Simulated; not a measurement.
# CuSiO3 (Pmma): magnetic orders compared, part 2 of 2

Aim: compare the state of CuSiO3 (Pmma) with parallel moments with one other state at the same geometry.

DFT PBE+U (U_eff = 4 eV on Cu 3d), scalar-relativistic, plane waves, PAW. The runs add the D3(BJ) dispersion term to the functional named.

## Step 4: Seeking zero pressure in the chosen order

File input.yaml:

```yaml
crystal:
  lattice:
    - [8.6243519843, 0.0, 0.0]
    - [0.0, 2.8515712848, 0.0]
    - [0.0, 0.0, 4.7058349814]
  atoms:
    - { symbol: Si, position: [0.75, 0.5, 0.909141979] }
    - { symbol: Si, position: [0.25, 0.5, 0.090858021] }
    - { symbol: Cu, position: [0.5, 0.0, 0.5], spin: 0.75 }
    - { symbol: Cu, position: [0.0, 0.0, 0.5], spin: -0.75 }
    - { symbol: O, position: [0.5929663332, 0.5, 0.7177148729] }
    - { symbol: O, position: [0.4070336668, 0.5, 0.2822851271] }
    - { symbol: O, position: [0.9070336668, 0.5, 0.7177148729] }
    - { symbol: O, position: [0.0929663332, 0.5, 0.2822851271] }
    - { symbol: O, position: [0.25, 0.0, 0.9035360286] }
    - { symbol: O, position: [0.75, 0.0, 0.0964639714] }
basis:
  ecutwfc: 420
  ecutrho_ratio: 4
kpoints:
  mp_grid: { grid: [2, 6, 4] }
hamiltonian:
  xc: pbe
  hubbard: { sites: [{ species: Cu, l: d, u_eff: 4.0 }] }
  dispersion: d3bj
  pseudopotentials: { kind: paw, frozen_core: stored }
scf:
  occupations: { method: gaussian, width: 0.05 }
  lower_state_search: "off"
output:
  forces: true
  stress: true
  eigenvalues: true
  populations: true
magnetization:
  spin_polarized: true
relax:
  f_tol: 0.01
  max_steps: 30
  cell: { stress_tol: 0.05 }
checkpoint:
  read: start.run
  write: ck
  compress: false
  write_wavefunctions: false
  write_every: 100000
```

It reads its starting density from start.run, saved by an earlier run on this cell.

Command:

```bash
$ dft run input.yaml --threads 4 --pin off --max-ram 10240MiB --backend cpu --events-out ev --progress --plain --runs-dir out
```

Standard output:

```text
Warning: checkpoint.read: spin seed differs: saved 7c5911f881ad…, current f1d316dc2726…; the loaded state replaces the seed-built initial guess (but the starting_ns of a DFT+U solve that opens without the state's occupation matrices), so the run may converge into the producing seed's basin, or, where the symmetry group that follows from this deck's starting moments and starting_ns does not hold the saved magnetisation, lose that magnetisation at its first build. Where atoms have moved since the state was saved, this difference can also decide whether moments are moved with them. A self-consistent run of this deck without the state starts from its starting moments and, under a DFT+U term, its starting_ns
Warning: RAYON_NUM_THREADS=4 ignored (pool sized by the plan → 4); use --threads N
Si: projections on atomic orbitals take those of the free atom [Ne] 3s2 3p2, of charge +0.00 (hamiltonian.pseudopotentials.projection_atoms); the dataset's partial waves leave at most 6.1e-8 of an orbital's norm unspanned inside its sphere
Cu: projections on atomic orbitals take those of the free atom [Ne] 3s2 3p6 3d10 4s1, of charge +0.00 (hamiltonian.pseudopotentials.projection_atoms); the dataset's partial waves leave at most 2.0e-6 of an orbital's norm unspanned inside its sphere
O: projections on atomic orbitals take those of the free atom [He] 2s2 2p4, of charge +0.00 (hamiltonian.pseudopotentials.projection_atoms); the dataset's partial waves leave at most 1.9e-8 of an orbital's norm unspanned inside its sphere
Engine: dft, x86_64-unknown-linux-gnu
Pseudopotentials: kind: paw
Pseudopotential: Si, paw, valence charge 4, recommended cutoff 420 eV (normal), Si.paw
Pseudopotential: Cu, paw, valence charge 19, recommended cutoff 420 eV (normal), Cu.paw
Pseudopotential: O, paw, valence charge 6, recommended cutoff 420 eV (normal), O.paw
Functional definition: PBE
  parameter kappa = 0.804
  parameter beta = 0.06672455060314922
  exchange = pbe_x(kappa = kappa, mu = beta*pi^2/3)
  correlation = pbe_c(beta = beta)
Crystal: 10 atoms, lattice volume = 115.730 Å³
Basis set: ecut = 420 eV, 2255 PW (Γ), exchange–correlation on 120×40×64 points (8 copies of the dense FFT grid, shifted against one another)
Bands: 52, of which v1, the nominal top of the filled ones, is band 41 counted from 1 (40 counted from 0)
Symmetry: 4 space group operations
Space group: P2/m (ITA 10), of the structure as read, at distance tolerance 4.9e-5 Å
Magnetic group: BNS 51.296 (UNI 394), of the structure as read, at distance tolerance 4.9e-5 Å
k-points: 24 of 48
Non-local potential: Si, projectors of the file, l = 0: 2, l = 1: 2, l = 2: 2
Non-local potential: Cu, projectors of the file, l = 0: 3, l = 1: 2, l = 2: 3, l = 3: 1
Non-local potential: O, projectors of the file, l = 0: 2, l = 1: 2, l = 2: 1
PAW form: soft (Blöchl's): semilocal exchange-correlation on the pseudo side does not see the compensation charge
PAW one-centre angular grid: Si, 110 points (default); XC on 64 Gauss nodes
PAW one-centre angular grid: Cu, 590 points (default); XC on 64 Gauss nodes
PAW one-centre angular grid: O, 110 points (default); XC on 64 Gauss nodes
Initial density: read from a saved state, or passed on in memory by an earlier SCF of this step, an earlier step, the calling program or the single point that the run made first
Stability of the state it starts from, as read at its close in the collinear treatment: not read negative (Ritz values of 1 − χ₀K, real part plus size of imaginary part, from 0.70 to 0.94, by its mixing steps under the symmetry group of the SCF that read it); its run was given moments
Starting moments: Σ|m| = 1.5 μB on 2 of 10 sites; this step starts from the density that it was given
Initial wavefunctions: pseudopotential atomic-orbital guess
Functional: x = pbe(κ = 0.804, μ = 0.2195149727645171), c = pbe(β = 0.06672455060314922)
iter 1 solved again at ethr=3.83e-7 eV; its pass at ethr=3.10e-3 eV (dr2=3.14e-4 eV) is discarded
SCF iter   1: F=—  HF=-17930.502122 eV  |F-HF|=—  |Δ(HF+E_count)|=         —  Δρ=4.23e-6 (↑4.23e-6 ↓4.08e-6)  dr2=3.75e-8  dr2_m=9.61e-10  M=0.000 μB ∫|m|=2.101 μB  β_m=0.30  ethr=3.83e-7  ⟨swp⟩=3.0  Hψ=16862  notcnv=0
eigensolver tolerance schedule: the retry pair's looser diagonalisation over-reported the residual by 8366.89 of it (diagonalisation noise at an unbounded share of the residual, at the tolerance the schedule requests for it); recorded, not acted on — ethr = c·dr2/N_el stays at c = 1.0e-1
preconditioner: auto → Resta (q_TF=auto, 2.576 Å⁻¹)  ε∞=4.8  [insulator: Δε(μ)=1.605 eV  Ē_g=14.344 eV  σ=0.050 eV  W_gap=1.00  n_scr=26 (ndim 8)  ℏωp=28.0 eV  f_vac=0.096  D(μ)=0.00/eV (n_scr^D=0)  ε∞_Penn≈4.8]
spin=Collinear: Resta preconditioning applied to the charge; magnetization (m = ρ↑ − ρ↓) channel mixes plain (no charge-response kernel on spin).
SCF iter   2: F=—  HF=-17930.502121 eV  |F-HF|=—  |Δ(HF+E_count)|=   1.50e-6  Δρ=1.00e-6 (↑1.00e-6 ↓9.86e-7)  dr2=1.50e-9  dr2_m=3.95e-10  M=0.000 μB ∫|m|=2.101 μB  β_m=0.31  ethr=4.57e-11  ⟨swp⟩=7.8  Hψ=10088  notcnv=0
SCF iter   3: F=-17930.502121 eV  HF=-17930.502121 eV  |F-HF|=1.28e-9  |Δ(HF+E_count)|=  9.09e-10  Δρ=8.11e-7 (↑8.11e-7 ↓8.05e-7)  dr2=9.92e-10  dr2_m=2.60e-10  M=0.000 μB ∫|m|=2.101 μB  ethr=1.83e-12  ⟨swp⟩=1.0  Hψ=5184  notcnv=0
SCF 1 converged in 3 iterations: F = -17930.502121 eV  dr2 = 9.92e-10
relax step   1: F+E_penalty+E_count = -17930.50212073 eV  Δ(F+E_penalty+E_count) = +0.000e0 eV  max|allowed force component| = 5.551e-3 eV/Å  Δτ_max = 0.0000 Å  P = -0.021 GPa  Ω = 115.730 Å³  (3 SCF iters, dr2 threshold 1.00e-7 eV, accepted)
Initial density: handed on by an earlier stage of this run
Initial wavefunctions: pseudopotential atomic-orbital guess (no wavefunctions were taken with the density)
iter 1 solved again at ethr=3.83e-7 eV; its pass at ethr=3.10e-3 eV (dr2=3.14e-4 eV) is discarded
SCF iter   1: F=—  HF=-17930.502122 eV  |F-HF|=—  |Δ(HF+E_count)|=         —  Δρ=8.46e-7 (↑8.46e-7 ↓8.41e-7)  dr2=1.18e-9  dr2_m=2.71e-10  M=0.000 μB ∫|m|=2.101 μB  β_m=0.30  ethr=3.83e-7  ⟨swp⟩=3.0  Hψ=16861  notcnv=0
eigensolver tolerance schedule: the retry pair's looser diagonalisation over-reported the residual by 267103.75 of it (diagonalisation noise at an unbounded share of the residual, at the tolerance the schedule requests for it); recorded, not acted on — ethr = c·dr2/N_el stays at c = 1.0e-1
spin=Collinear: Resta preconditioning applied to the charge; magnetization (m = ρ↑ − ρ↓) channel mixes plain (no charge-response kernel on spin).
SCF iter   2: F=—  HF=-17930.502121 eV  |F-HF|=—  |Δ(HF+E_count)|=   1.17e-6  Δρ=7.00e-7 (↑7.00e-7 ↓6.87e-7)  dr2=7.99e-10  dr2_m=1.70e-10  M=0.000 μB ∫|m|=2.101 μB  β_m=0.65  ethr=1.44e-12  ⟨swp⟩=3.5  Hψ=6421  notcnv=0
SCF iter   3: F=—  HF=-17930.502121 eV  |F-HF|=—  |Δ(HF+E_count)|=  9.28e-10  Δρ=4.43e-7 (↑4.37e-7 ↓4.43e-7)  dr2=3.19e-10  dr2_m=8.28e-11  M=0.000 μB ∫|m|=2.101 μB  β_m=0.82  ethr=1.00e-12  ⟨swp⟩=2.8  Hψ=4518  notcnv=0
SCF iter   4: F=—  HF=-17930.502121 eV  |F-HF|=—  |Δ(HF+E_count)|=  8.88e-10  Δρ=4.18e-7 (↑3.62e-7 ↓4.18e-7)  dr2=3.41e-10  dr2_m=1.86e-11  M=0.000 μB ∫|m|=2.101 μB  β_m=0.63  ethr=1.00e-12  ⟨swp⟩=2.0  Hψ=4463  notcnv=0
SCF iter   5: F=—  HF=-17930.502121 eV  |F-HF|=—  |Δ(HF+E_count)|=  1.16e-10  Δρ=1.92e-7 (↑1.92e-7 ↓1.64e-7)  dr2=1.02e-10  dr2_m=9.53e-13  M=0.000 μB ∫|m|=2.101 μB  β_m=0.72  ethr=1.00e-12  ⟨swp⟩=2.0  Hψ=3679  notcnv=0
SCF iter   6: F=-17930.502121 eV  HF=-17930.502121 eV  |F-HF|=3.64e-12  |Δ(HF+E_count)|=  3.64e-12  Δρ=1.09e-7 (↑1.09e-7 ↓9.47e-8)  dr2=3.39e-11  dr2_m=5.64e-13  M=0.000 μB ∫|m|=2.101 μB  ethr=1.00e-12  ⟨swp⟩=4.0  Hψ=6969  notcnv=0
SCF 2 converged in 6 iterations: F = -17930.502121 eV  dr2 = 3.39e-11
relax step   2: F+E_penalty+E_count = -17930.50212073 eV  Δ(F+E_penalty+E_count) = -1.102e-9 eV  max|allowed force component| = 5.545e-3 eV/Å  Δτ_max = 0.0000 Å  P = -0.021 GPa  Ω = 115.730 Å³  stress off target by 2.33e-2 GPa  SCF on the basis re-selected at this cell (its energy is not comparable with the rows above)  (6 SCF iters)
basis re-selected at this cell: Δ(F+E_penalty+E_count) = -1.102e-9 eV, ΔP = +0.000 GPa vs the last step (what re-selecting the basis moved, of the pressure what is left beyond the Pulay correction that the steps carried, after the strain that the cell walked since its last selection, with what the two solves' SCF thresholds leave and, on support functions, any second-order correction that the steps lacked; it is no measure of the basis error at this ecutwfc). This SCF's stress stands 2.33e-2 GPa from its target on what of the cell is left free (relax.cell.stress_tol is 5.00e-2 GPa) and its largest allowed force component is 5.54e-3 eV/Å (relax.f_tol is 1.00e-2 eV/Å): within both
SCF converged after 6 iterations
Magnetization: 0.0000 μB (41.0000 up, 41.0000 down)
Absolute magnetization: 2.0725 μB (∫|ρ↑−ρ↓|, with the PAW one-centre terms)
Spin contamination: 0.9971 ħ² per cell (⟨S²⟩ above its minimum at these occupations)
Per-site moments (μB) at R_I (Å): [(-4.0068556802974957e-10, 0.6709499751601954), (-4.0068557426197547e-10, 0.6709499751601955), (0.6848026885879525, 0.796175130898676), (-0.6848027397419117, 0.796175130898676), (0.11366191413104593, 0.6709499751601958), (0.11366191413104584, 0.6709499751601956), (-0.1136618805009259, 0.6709499751601954), (-0.11366188050092586, 0.6709499751601955), (5.79623035605276e-9, 0.6914659387372687), (5.7962304291834904e-9, 0.6914659387372686)]
Free energy (F): -17930.502121 eV
Harris-Foulkes:  -17930.502121 eV  (|F-HF|=3.64e-12)
Internal energy: -17930.502121 eV  (E = F + TS)
E sigma→0 (E₀):  -17930.502121 eV
Fermi energy:    7.361216 eV
--- Per-component energies (eV) ---
  E_band       = -1173.339623
  E_kinetic    = 1743.616302
  E_local      = -14171.695162  (includes V_loc(G=0)·N_el)
  E_nonlocal   = 1113.985284
  E_hartree    = 6088.843953
  E_xc         = -731.856995
  E_vxc        = -889.175022  (∫ρ·V_xc dr)
  E_hubbard    = 1.132688  (on-site DFT+U / exact-exchange correction)
  E_vhub       = -34.922315  (the Hubbard potential's part of the band-sum identity)
  E_paw        = -5296.635893  (= ΣΔE_a)
  E_vpaw       = -1112.852561  (= ΣTr[D̂ρ^β])
  E_aug_tail   = 0.015874  (compensation charges beyond the density's cutoff)
  E_ewald      = -6676.005457
  E_disp       = -1.902714  (pairwise vdW)
  E_smearing   = -0.000000  (= −TS)
  E_closure    = -0.000000  (closes the sum)
  Σ components = -17930.502121   (vs F -17930.502121, Δ=0.00e0)
--- Forces (eV/Å), atoms counted from 1 ---
  atom   1  Si    -0.00000025     0.00000000     0.00515296
  atom   2  Si     0.00000025     0.00000000    -0.00515296
  atom   3  Cu     0.00000000     0.00000000     0.00000000
  atom   4  Cu     0.00000000     0.00000000     0.00000000
  atom   5  O      0.00415812     0.00000000    -0.00554454
  atom   6  O     -0.00415812     0.00000000     0.00554454
  atom   7  O     -0.00415787     0.00000000    -0.00554472
  atom   8  O      0.00415787     0.00000000     0.00554472
  atom   9  O      0.00000001     0.00000000    -0.00090916
  atom  10  O     -0.00000001     0.00000000     0.00090916
  max |Σ_I F_I| component: 1.63e-18 eV/Å
--- Stress (GPa, compression-positive) ---
       -0.018255       0.000000      -0.000001
        0.000000      -0.020170       0.000000
       -0.000001       0.000000      -0.023307
  P = ⅓ Tr σ = -0.0206 GPa (-0.206 kbar)
--- Band table (eV; the first three rows and the last of 48) ---
  k-point 0 ↑: bands = ["-105.7853", "-104.8536", "-63.5744", "-63.5471", "-62.3864", "-62.3601", "-62.2729", "-61.9468", "-13.7170", "-13.5215", "-11.9527", "-11.7267", "-11.4445", "-11.2018", "-1.5949", "-0.6059", "0.1847", "0.5061", "1.2861", "1.3493", "1.5953", "1.6060", "1.9287", "2.1529", "2.5363", "2.5394", "2.8029", "2.9205", "3.0801", "3.4187", "3.4948", "3.8982", "4.1953", "4.2920", "4.4096", "4.4274", "4.6610", "4.6949", "4.7609", "5.7368", "6.5500", "8.6796", "10.0497", "11.6714", "13.3072", "13.3831", "13.4529", "15.1440", "15.3499", "16.7593", "18.4060", "18.4770"]
[... 3 lines left out ...]
Occupation matrices written to <dir>
--- Relaxed structure (1 steps of the walk, 1 accepted, 1 SCFs on fresh bases) ---
  F+E_penalty+E_count = -17930.50212073 eV   max|allowed force component| = 5.545e-3 eV/Å   (the final SCF, on the basis selected at the relaxed cell)
  cell:  # Å, volume = 115.7304 Å³
    - [8.6243519843, 0.0, 0.0]
    - [0.0, 2.8515712848, 0.0]
    - [0.0, 0.0, 4.7058349814]
  atoms:
    - { symbol: Si, position: [0.75, 0.5, 0.9091419790000002] }
    - { symbol: Si, position: [0.25, 0.5, 0.090858021] }
    - { symbol: Cu, position: [0.5, 0.0, 0.5] }
    - { symbol: Cu, position: [0.0, 0.0, 0.5] }
    - { symbol: O, position: [0.5929663332, 0.5, 0.7177148729] }
    - { symbol: O, position: [0.4070336668, 0.5, 0.2822851271] }
    - { symbol: O, position: [0.9070336668, 0.5, 0.7177148729] }
    - { symbol: O, position: [0.0929663332, 0.5, 0.2822851271] }
    - { symbol: O, position: [0.25, 0.0, 0.9035360286] }
    - { symbol: O, position: [0.75, 0.0, 0.0964639714] }
--- Löwdin populations: 10 sites ---
  site symbol       q [e]    m [muB]
     0     Si      2.3178    -0.0000
     1     Si      2.3178    -0.0000
     2     Cu     17.7947     0.6237
     3     Cu     17.7947    -0.6237
     4      O      6.8865     0.1658
     5      O      6.8865     0.1658
     6      O      6.8865    -0.1658
     7      O      6.8865    -0.1658
     8      O      6.7787     0.0000
     9      O      6.7787     0.0000
  spilling = 0.008189 (of n_electrons = 82.000000)
```

It took 12 s on 4 threads of Intel Xeon Platinum 8375C at 2.90GHz (Ice Lake), shared host; peak memory 0.72 GiB.

The steps of the relaxation:

```csv
step,energy from step 1 (meV/atom),largest force component (eV/Å),pressure (GPa),volume (Å³/atom)
1,0.0,0.006,-0.02,11.573
2,0.0,0.006,-0.02,11.573
```

Step 1 is the start. Step 2 repeats the geometry before it on a plane-wave basis chosen anew for the final cell, which leaves the energy as it was. The run keeps the 4 symmetry operations that it found, so it can't reach a distortion that breaks them.

In short: volume 11.573 Å³/atom, pressure -0.02 GPa, mesh gap 1.60 eV, moments in the atoms' spheres Cu 0.68, -0.68; O 0.11, -0.11 μB.

## Step 5: Summary of results

This closing draws on all 2 parts.

| quantity | value |
| --- | --- |
| orders tried | 2 |
| lowest | antiferromagnetic, in the cell as typed |
| largest moment there | 0.69 μB |
| next above it | ferromagnetic, 0.4 meV/atom |
| volume in the chosen order | 11.57 Å³/atom at -0.02 GPa |

**Reading.** Of the orders that kept their pattern, the lowest is: antiferromagnetic, in the cell as typed. The next lies 0.4 meV/atom higher, too close to settle here. Only these orders were tried, at zero temperature; the one found in experiment may not be among them. Open d and f shells can converge to several self-consistent states; these numbers belong to the ones reached here.
